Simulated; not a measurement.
# Ca: elastic constants, part 3 of 4

How stiff is the crystal, and how unevenly? Runs: cell and atoms relaxed (PAW); reference run (PAW); cell relaxed at 10 GPa (PAW); at 10 GPa (PAW).

DFT LDA. Earlier steps stand in the parts before.

**4. Cell relaxed at 10 GPa, PAW**


input.yaml

```yaml
crystal:
  lattice:
    - [3.76930091678, 0.0, 0.0]
    - [-1.88465045839, 3.26431034844, 0.0]
    - [0.0, 0.0, 6.23191732877]
  atoms:
    - { symbol: Ca, position: [0.333333333333, 0.666666666667, 0.25] }
    - { symbol: Ca, position: [0.666666666667, 0.333333333333, 0.75] }
kpoints:
  mp_grid: { grid: [14, 14, 8] }
scf:
  occupations: { method: fermi_dirac, width: 0.05 }
hamiltonian:
  xc: lda
  pseudopotentials: { kind: paw }
relax:
  f_tol: 0.002
  max_steps: 80
  cell: { p_target: 10 }
output:
  forces: true
  stress: true
  write_density: true
  write_potential: true
  elf: true
  volumetric_format: npy
```

Started as:

```bash
dft run input.yaml --threads 1 --pin off --max-ram 2560MiB --backend cpu --events-out ev --progress --plain --runs-dir out
```

Output:

```text
Engine: dft
Pseudopotentials: kind: paw
Pseudopotential: Ca, paw, valence charge 10, recommended cutoff 420 eV (normal), Ca.paw
Functional definition: SPW92
  exchange = slater_x
  correlation = pw_c
Crystal: 2 atoms, lattice volume = 76.679 Å³
Basis set: ecut = 420 eV, 1521 PW (Γ)
Bands: 14, of which v1, the nominal top of the filled ones, is band 10 counted from 1 (9 counted from 0)
Symmetry: 24 space group operations
Space group: P63/mmc (ITA 194), of the structure as read, at distance tolerance 4.2e-5 Å
k-points: 120 of 1568
Non-local potential: Ca, projectors of the file, l = 0: 3, l = 1: 2, l = 2: 2
PAW form: soft (Blöchl's): semilocal exchange-correlation on the pseudo side does not see the compensation charge
PAW frozen core: Ca, regenerated for the run's functional, and the local potential with it (the file was generated under x = pbe(κ = 0.804, μ = 0.2195149727645171), c = pbe(β = 0.06672455060314922))
PAW one-centre angular grid: Ca, 110 points (default); XC on 64 Gauss nodes
Initial density: superposition of atomic densities (neutral atoms: chi_scale 0, normalization atom), corrected by the library's trained network
Initial wavefunctions: pseudopotential atomic-orbital guess
Functional: x = slater, c = lda
SCF iter   1: F=—  HF=-3545.211021 eV  |F-HF|=—  |Δ(HF+E_count)|=         —  Δρ=4.04e-3  dr2=7.74e-3  ethr=1.77e-3  ⟨swp⟩=7.3  Hψ=11308  notcnv=0
preconditioner: auto → Kerker (q_TF=auto, 2.181 Å⁻¹)  [metal: Δε(μ)=0.030 eV  Ē_g=2.561 eV  σ=0.050 eV  W_gap=0.15  n_scr=22 (ndim 8)  ℏωp=8.5 eV  f_vac=0.000  D(μ)=1.97/eV (n_scr^D=10)]
SCF iter   2: F=—  HF=-3545.210733 eV  |F-HF|=—  |Δ(HF+E_count)|=   2.88e-4  Δρ=2.25e-3  dr2=2.50e-3  ethr=3.87e-5  ⟨swp⟩=2.2  Hψ=3129  notcnv=0
SCF iter   3: F=—  HF=-3545.210748 eV  |F-HF|=—  |Δ(HF+E_count)|=   1.45e-5  Δρ=3.60e-4  dr2=1.62e-4  ethr=1.25e-5  ⟨swp⟩=2.3  Hψ=2184  notcnv=0
SCF iter   4: F=—  HF=-3545.210750 eV  |F-HF|=—  |Δ(HF+E_count)|=   2.03e-6  Δρ=9.46e-5  dr2=8.35e-6  ethr=8.09e-7  ⟨swp⟩=1.0  Hψ=1680  notcnv=0
SCF iter   5: F=—  HF=-3545.210748 eV  |F-HF|=—  |Δ(HF+E_count)|=   1.72e-6  Δρ=1.10e-5  dr2=1.20e-7  ethr=4.17e-8  ⟨swp⟩=1.8  Hψ=1827  notcnv=0
SCF iter   6: F=-3545.210748 eV  HF=-3545.210748 eV  |F-HF|=1.19e-9  |Δ(HF+E_count)|=   3.45e-8  Δρ=3.04e-6  dr2=9.25e-9  ethr=5.00e-10  ⟨swp⟩=7.4  Hψ=8784  notcnv=0
SCF 1 converged in 6 iterations: F = -3545.210748 eV  dr2 = 9.25e-9
relax step   1: F+E_penalty+E_count = -3545.21074818 eV  Δ(F+E_penalty+E_count) = +0.000e0 eV  max|allowed force component| = 2.429e-17 eV/Å  Δτ_max = 0.0000 Å  P = -0.038 GPa  Ω = 76.679 Å³  (6 SCF iters, dr2 threshold 1.00e-7 eV, accepted)
Crystal: 2 atoms, lattice volume = 66.016 Å³
Basis set: ecut = 420 eV, 1285 PW (Γ)
Initial density: handed on by an earlier stage of this run
Initial wavefunctions: those handed on with the density
iter 1 solved again at ethr=2.00e-5 eV; its pass at ethr=3.10e-3 eV (dr2=4.00e-3 eV) is discarded
SCF iter   1: F=—  HF=-3545.104642 eV  |F-HF|=—  |Δ(HF+E_count)|=         —  Δρ=2.20e-3  dr2=3.91e-3  ethr=2.00e-5  ⟨swp⟩=1.4  Hψ=13585  notcnv=0
preconditioner: auto → Kerker (q_TF=auto, 2.236 Å⁻¹)  [metal: Δε(μ)=0.005 eV  Ē_g=2.636 eV  σ=0.050 eV  W_gap=0.02  n_scr=10 (ndim 8)  ℏωp=9.1 eV  f_vac=0.000  D(μ)=2.33/eV (n_scr^D=22)]
SCF iter   2: F=—  HF=-3545.104444 eV  |F-HF|=—  |Δ(HF+E_count)|=   1.98e-4  Δρ=1.49e-3  dr2=1.90e-3  ethr=1.95e-5  ⟨swp⟩=1.0  Hψ=1680  notcnv=0
SCF iter   3: F=—  HF=-3545.104263 eV  |F-HF|=—  |Δ(HF+E_count)|=   1.82e-4  Δρ=1.79e-4  dr2=3.00e-5  ethr=9.52e-6  ⟨swp⟩=1.1  Hψ=1689  notcnv=0
SCF iter   4: F=—  HF=-3545.104261 eV  |F-HF|=—  |Δ(HF+E_count)|=   1.52e-6  Δρ=4.38e-5  dr2=1.44e-6  ethr=1.50e-7  ⟨swp⟩=2.4  Hψ=2855  notcnv=0
SCF iter   5: F=-3545.104261 eV  HF=-3545.104261 eV  |F-HF|=3.27e-8  |Δ(HF+E_count)|=   1.31e-7  Δρ=1.12e-5  dr2=1.20e-7  ethr=1.00e-9  ⟨swp⟩=7.9  Hψ=9600  notcnv=0
SCF 2 converged in 5 iterations: F = -3545.104261 eV  dr2 = 1.20e-7
relax step   2: F+E_penalty+E_count = -3545.10426101 eV  Δ(F+E_penalty+E_count) = +1.065e-1 eV  max|allowed force component| = 3.701e-17 eV/Å  Δτ_max = 0.0000 Å  P = +3.565 GPa  Ω = 66.016 Å³  energy of the carried Pulay correction = +1.306e-4 eV  (5 SCF iters, dr2 threshold 2.00e-7 eV, accepted)
Crystal: 2 atoms, lattice volume = 56.476 Å³
Basis set: ecut = 420 eV, 1099 PW (Γ)
iter 1 solved again at ethr=1.84e-5 eV; its pass at ethr=3.10e-3 eV (dr2=3.69e-3 eV) is discarded
SCF iter   1: F=—  HF=-3544.742119 eV  |F-HF|=—  |Δ(HF+E_count)|=         —  Δρ=2.65e-3  dr2=3.72e-3  ethr=1.84e-5  ⟨swp⟩=2.1  Hψ=14057  notcnv=0
preconditioner: auto → Kerker (q_TF=auto, 2.295 Å⁻¹)  [metal: Δε(μ)=0.013 eV  Ē_g=2.721 eV  σ=0.050 eV  W_gap=0.07  n_scr=10 (ndim 8)  ℏωp=9.9 eV  f_vac=0.000  D(μ)=2.31/eV (n_scr^D=22)]
SCF iter   2: F=—  HF=-3544.742060 eV  |F-HF|=—  |Δ(HF+E_count)|=   5.87e-5  Δρ=1.71e-3  dr2=1.75e-3  ethr=1.84e-5  ⟨swp⟩=1.0  Hψ=1680  notcnv=0
SCF iter   3: F=—  HF=-3544.741989 eV  |F-HF|=—  |Δ(HF+E_count)|=   7.10e-5  Δρ=1.98e-4  dr2=2.77e-5  ethr=8.73e-6  ⟨swp⟩=1.0  Hψ=1680  notcnv=0
SCF iter   4: F=—  HF=-3544.741982 eV  |F-HF|=—  |Δ(HF+E_count)|=   6.93e-6  Δρ=4.76e-5  dr2=8.22e-7  ethr=1.39e-7  ⟨swp⟩=2.0  Hψ=2048  notcnv=0
SCF iter   5: F=-3544.741982 eV  HF=-3544.741982 eV  |F-HF|=1.92e-9  |Δ(HF+E_count)|=   5.16e-8  Δρ=7.60e-6  dr2=2.95e-8  ethr=1.00e-9  ⟨swp⟩=8.0  Hψ=9002  notcnv=0
SCF 3 converged in 5 iterations: F = -3544.741982 eV  dr2 = 2.95e-8
relax step   3: F+E_penalty+E_count = -3544.74198197 eV  Δ(F+E_penalty+E_count) = +3.623e-1 eV  max|allowed force component| = 6.476e-17 eV/Å  Δτ_max = 0.0000 Å  P = +9.109 GPa  Ω = 56.476 Å³  energy of the carried Pulay correction = +2.653e-4 eV  (5 SCF iters, dr2 threshold 2.00e-7 eV, accepted)
Crystal: 2 atoms, lattice volume = 55.191 Å³
iter 1 solved again at ethr=4.94e-7 eV; its pass at ethr=3.10e-3 eV (dr2=9.88e-5 eV) is discarded
SCF iter   1: F=—  HF=-3544.665142 eV  |F-HF|=—  |Δ(HF+E_count)|=         —  Δρ=4.47e-4  dr2=8.83e-5  ethr=4.94e-7  ⟨swp⟩=2.7  Hψ=13531  notcnv=0
preconditioner: auto → Kerker (q_TF=auto, 2.304 Å⁻¹)  [metal: Δε(μ)=0.013 eV  Ē_g=2.733 eV  σ=0.050 eV  W_gap=0.06  n_scr=10 (ndim 8)  ℏωp=10.0 eV  f_vac=0.000  D(μ)=2.36/eV (n_scr^D=22)]
SCF iter   2: F=—  HF=-3544.665143 eV  |F-HF|=—  |Δ(HF+E_count)|=   4.83e-7  Δρ=2.73e-4  dr2=3.80e-5  ethr=4.41e-7  ⟨swp⟩=1.0  Hψ=1680  notcnv=0
SCF iter   3: F=—  HF=-3544.665144 eV  |F-HF|=—  |Δ(HF+E_count)|=   1.08e-6  Δρ=3.57e-5  dr2=1.04e-6  ethr=1.90e-7  ⟨swp⟩=1.0  Hψ=1680  notcnv=0
SCF iter   4: F=-3544.665143 eV  HF=-3544.665143 eV  |F-HF|=7.82e-9  |Δ(HF+E_count)|=   2.62e-7  Δρ=1.33e-5  dr2=8.12e-8  ethr=1.00e-9  ⟨swp⟩=7.5  Hψ=9561  notcnv=0
SCF 4 converged in 4 iterations: F = -3544.665143 eV  dr2 = 8.12e-8
relax step   4: F+E_penalty+E_count = -3544.66514337 eV  Δ(F+E_penalty+E_count) = +7.684e-2 eV  max|allowed force component| = 4.395e-17 eV/Å  Δτ_max = 0.0000 Å  P = +10.102 GPa  Ω = 55.191 Å³  energy of the carried Pulay correction = +2.848e-4 eV  (4 SCF iters, dr2 threshold 2.00e-7 eV, accepted)
Crystal: 2 atoms, lattice volume = 55.313 Å³
iter 1 solved again at ethr=1.33e-8 eV; its pass at ethr=3.10e-3 eV (dr2=2.66e-6 eV) is discarded
SCF iter   1: F=—  HF=-3544.672821 eV  |F-HF|=—  |Δ(HF+E_count)|=         —  Δρ=4.70e-5  dr2=6.53e-7  ethr=1.33e-8  ⟨swp⟩=3.2  Hψ=13152  notcnv=0
preconditioner: auto → Kerker (q_TF=auto, 2.303 Å⁻¹)  [metal: Δε(μ)=0.015 eV  Ē_g=2.730 eV  σ=0.050 eV  W_gap=0.07  n_scr=10 (ndim 8)  ℏωp=10.0 eV  f_vac=0.000  D(μ)=2.36/eV (n_scr^D=22)]
SCF iter   2: F=—  HF=-3544.672821 eV  |F-HF|=—  |Δ(HF+E_count)|=   8.93e-8  Δρ=2.80e-5  dr2=2.65e-7  ethr=3.27e-9  ⟨swp⟩=1.0  Hψ=1680  notcnv=0
SCF iter   3: F=-3544.672821 eV  HF=-3544.672821 eV  |F-HF|=2.34e-9  |Δ(HF+E_count)|=   6.87e-8  Δρ=3.40e-6  dr2=1.01e-8  ethr=3.69e-10  ⟨swp⟩=6.0  Hψ=9048  notcnv=0
SCF 5 converged in 3 iterations: F = -3544.672821 eV  dr2 = 1.01e-8
relax step   5: F+E_penalty+E_count = -3544.67282075 eV  Δ(F+E_penalty+E_count) = -7.677e-3 eV  max|allowed force component| = 4.626e-18 eV/Å  Δτ_max = 0.0000 Å  P = +10.001 GPa  Ω = 55.313 Å³  energy of the carried Pulay correction = +2.829e-4 eV  (3 SCF iters, dr2 threshold 7.37e-8 eV, accepted)
Initial wavefunctions: pseudopotential atomic-orbital guess (no wavefunctions were taken with the density)
iter 1 solved again at ethr=3.16e-8 eV; its pass at ethr=3.10e-3 eV (dr2=6.31e-6 eV) is discarded
SCF iter   1: F=—  HF=-3544.672618 eV  |F-HF|=—  |Δ(HF+E_count)|=         —  Δρ=1.40e-4  dr2=1.27e-6  ethr=3.16e-8  ⟨swp⟩=3.5  Hψ=16294  notcnv=0
SCF iter   2: F=—  HF=-3544.672618 eV  |F-HF|=—  |Δ(HF+E_count)|=   4.01e-7  Δρ=7.14e-5  dr2=3.23e-7  ethr=6.37e-9  ⟨swp⟩=1.0  Hψ=1680  notcnv=0
SCF iter   3: F=—  HF=-3544.672618 eV  |F-HF|=—  |Δ(HF+E_count)|=   2.00e-8  Δρ=1.45e-6  dr2=5.85e-10  ethr=1.61e-9  ⟨swp⟩=2.0  Hψ=1920  notcnv=0
SCF iter   4: F=—  HF=-3544.672618 eV  |F-HF|=—  |Δ(HF+E_count)|=  4.87e-11  Δρ=4.19e-7  dr2=1.10e-10  ethr=1.00e-12  ⟨swp⟩=6.2  Hψ=7785  notcnv=0
SCF iter   5: F=-3544.672618 eV  HF=-3544.672618 eV  |F-HF|=4.55e-13  |Δ(HF+E_count)|=  1.64e-11  Δρ=7.44e-8  dr2=4.70e-12  ethr=1.00e-12  ⟨swp⟩=4.0  Hψ=7275  notcnv=0
SCF 6 converged in 5 iterations: F = -3544.672618 eV  dr2 = 4.70e-12
relax step   6: F+E_penalty+E_count = -3544.67261781 eV  Δ(F+E_penalty+E_count) = +2.029e-4 eV  max|allowed force component| = 9.252e-18 eV/Å  Δτ_max = 0.0000 Å  P = +10.001 GPa  Ω = 55.313 Å³  stress off target by 1.73e-2 GPa  SCF on the basis re-selected at this cell (its energy is not comparable with the rows above)  (5 SCF iters)
basis re-selected at this cell: Δ(F+E_penalty+E_count) = +2.029e-4 eV, ΔP = +0.000 GPa vs the last step (what re-selecting the basis moved, of the pressure what is left beyond the Pulay correction that the steps carried, after the strain that the cell walked since its last selection, with what the two solves' SCF thresholds leave and, on support functions, any second-order correction that the steps lacked; it is no measure of the basis error at this ecutwfc). The dense FFT grid was sized anew with the basis: this SCF ran on 24×24×40 points, the steps before it on 27×27×45, so part of this shift can come from that change (see relax.cell in the input reference). This SCF's stress stands 1.73e-2 GPa from its target on what of the cell is left free (relax.cell.stress_tol is 5.00e-2 GPa) and its largest allowed force component is 9.25e-18 eV/Å (relax.f_tol is 2.00e-3 eV/Å): within both
SCF converged after 5 iterations
Free energy (F): -3544.672618 eV
Harris-Foulkes:  -3544.672618 eV  (|F-HF|=4.55e-13)
Internal energy: -3544.653642 eV  (E = F + TS)
E sigma→0 (E₀):  -3544.663130 eV
Entropy (-TS):   -0.018976 eV (-9.488 meV/atom)
Fermi energy:    8.226032 eV
--- Per-component energies (eV) ---
  E_band       = -267.022641
  E_kinetic    = 560.663255
  E_local      = -1434.687256  (includes V_loc(G=0)·N_el)
  E_nonlocal   = 135.972442
  E_hartree    = 472.543878
  E_xc         = -271.621701
  E_vxc        = -341.558300  (∫ρ·V_xc dr)
  E_paw        = -1632.919668  (= ΣΔE_a)
  E_vpaw       = -132.500554  (= ΣTr[D̂ρ^β])
  E_aug_tail   = -0.000010  (compensation charges beyond the density's cutoff)
  E_ewald      = -1375.170913
  E_core_change = 0.566332  (= ΣΔE_core)
  E_smearing   = -0.018976  (= −TS)
  E_closure    = -0.000000  (closes the sum)
  Σ components = -3544.672618   (vs F -3544.672618, Δ=0.00e0)
--- Forces (eV/Å), atoms counted from 1 ---
  atom   1  Ca     0.00000000     0.00000000     0.00000000
  atom   2  Ca    -0.00000000    -0.00000000     0.00000000
  max |Σ_I F_I| component: 1.39e-17 eV/Å
--- Stress (GPa, compression-positive) ---
        9.993505      -0.000000       0.000000
       -0.000000       9.993505       0.000000
        0.000000       0.000000      10.017311
  P = ⅓ Tr σ = 10.0014 GPa (100.014 kbar)
--- Band table (eV; the first three rows and the last of 120) ---
  k-point 0: bands = ["-32.5052", "-32.4186", "-14.0667", "-13.5591", "-13.5591", "-13.4907", "-13.4907", "-13.4824", "3.6075", "6.9469", "8.7331", "10.8525", "10.9886", "10.9886"]
  k-point 1: bands = ["-32.5019", "-32.4219", "-14.0456", "-13.5565", "-13.5565", "-13.5059", "-13.4934", "-13.4934", "3.7039", "6.7523", "8.8246", "10.7638", "10.9614", "10.9614"]
  k-point 2: bands = ["-32.4926", "-32.4314", "-13.9849", "-13.5721", "-13.5491", "-13.5491", "-13.5008", "-13.5008", "3.9857", "6.2632", "9.0580", "10.5169", "10.9203", "10.9203"]
  k-point 119: bands = ["-32.3879", "-32.3879", "-13.9732", "-13.9732", "-13.8442", "-13.8442", "-13.5907", "-13.5907", "8.2413", "8.2413", "8.8793", "8.8793", "9.1218", "9.1218"]
--- Relaxed structure (5 steps of the walk, 5 accepted, 1 SCFs on fresh bases) ---
  F+E_penalty+E_count = -3544.67261781 eV   max|allowed force component| = 9.252e-18 eV/Å   (the final SCF, on the basis selected at the relaxed cell)
  cell:  # Å, volume = 55.3134 Å³
    - [3.3737717364344753, 2.278323486762796e-34, 0.0]
    - [-1.6868858682172376, 2.9217720303221935, 0.0]
    - [0.0, 0.0, 5.611365530396133]
  atoms:
    - { symbol: Ca, position: [0.3333333333333334, 0.6666666666666669, 0.25] }
    - { symbol: Ca, position: [0.6666666666666669, 0.3333333333333334, 0.75] }
```

Wall time 24 s (1 thread of Arm Neoverse V2, shared host); peak memory 0.4 GiB.

Step by step:

| step | energy from step 1 (eV/cell) | largest force component (eV/Å) | pressure (GPa) | volume (Å³) |
| --- | --- | --- | --- | --- |
| 1 | 0.0000 | 0.0000 | -0.04 | 76.68 |
| 2 | 0.1065 | 0.0000 | 3.57 | 66.02 |
| 3 | 0.4688 | 0.0000 | 9.11 | 56.48 |
| 4 | 0.5456 | 0.0000 | 10.10 | 55.19 |
| 5 | 0.5379 | 0.0000 | 10.00 | 55.31 |
| 6 | 0.5381 | 0.0000 | 10.00 | 55.31 |

Step 1 is the start. Step 6 repeats the geometry before on a plane-wave basis chosen anew for that cell, so the energy can jump there without any move; the table keeps such jumps.

| input's cell | before | after | change |
| --- | --- | --- | --- |
| a (Å) | 3.769 | 3.374 | -10.5 % |
| b (Å) | 3.769 | 3.374 | -10.5 % |
| c (Å) | 6.232 | 5.611 | -10.0 % |
| volume (Å³/atom) | 38.34 | 27.66 | -27.9 % |

(Continued in part 4 of 4.)
